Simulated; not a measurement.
EuCuAs:

```
CELL_PARAMETERS angstrom
4.19879 0.00000 0.00000
-2.09940 3.63626 0.00000
0.00000 0.00000 8.33400
ATOMIC_POSITIONS crystal
Eu 0.00000 0.00000 0.00000
Eu 0.00000 0.00000 0.50000
As 0.66667 0.33333 0.75000
As 0.33333 0.66667 0.25000
Cu 0.33333 0.66667 0.75000
Cu 0.66667 0.33333 0.25000
```

The cell is a database's computed one.

* Program: an electronic-structure code
* Task: relaxation of cell and atoms
* Functional: PBEsol
* Potentials or basis: built-in PAW
* Cutoff: 420 eV (not typed: the program's choice for these potentials)
* k mesh: 7 × 7 × 4
* Occupations: fermi-dirac, width 0.05 eV
* Spin: collinear spin, ferromagnetic start
* Starting moments: [7.0, 7.0, 0.0, 0.0, 0.6, 0.6] μB

At the start: volume 21.21 Å³/atom.

Question: How do energy, volume and symmetry change on relaxing?

Answer: It ends after 5 steps and the volume is 20.01 Å³/atom (-5.7 %); space group P6_3/mmc (No. 194, to 0.05 Å); moment 14.04 μB per cell.

Step by step:
```
step  energy change (eV)  largest force (eV/Å)  volume (Å³)
   1              0.0000                0.0000       127.24
   2             -0.0876                0.0000       118.95
   3             -0.0918                0.0000       120.14
   4             -0.0922                0.0000       120.04
   5             -0.0890                0.0000       120.04
```

Final structure:
```yaml
crystal:
  lattice:
    - [4.13650, 0.00000, 0.00000]
    - [-2.06825, 3.58231, 0.00000]
    - [0.00000, 0.00000, 8.10073]
  atoms:
    - { symbol: Eu, position: [0.00000, 0.00000, 0.00000] }
    - { symbol: Eu, position: [0.00000, 0.00000, 0.50000] }
    - { symbol: As, position: [0.66667, 0.33333, 0.75000] }
    - { symbol: As, position: [0.33333, 0.66667, 0.25000] }
    - { symbol: Cu, position: [0.33333, 0.66667, 0.75000] }
    - { symbol: Cu, position: [0.66667, 0.33333, 0.25000] }
```

Caveat: the plane-wave basis is chosen anew once the cell has moved, so the energies of steps on either side of that aren't comparable; without U or exact exchange the f levels are misplaced, which can close gaps and shift moments and volumes; the PAW data sets come from PBE, with cores solved anew for the run's functional, which leaves a small shift of forces and pressure.

Run time: a run of the PBEsol cell relaxation behind this (6 atoms in its input) needed 2 min (wall time) on one thread of Intel Xeon at 2.3 GHz, with a peak memory of 0.74 GiB. Launch command: `dft run input.yaml --threads 1 --pin off --max-ram 3584MiB --backend cpu --events-out ev --progress --plain --runs-dir out`. The host was shared with other jobs. The program was a development build.
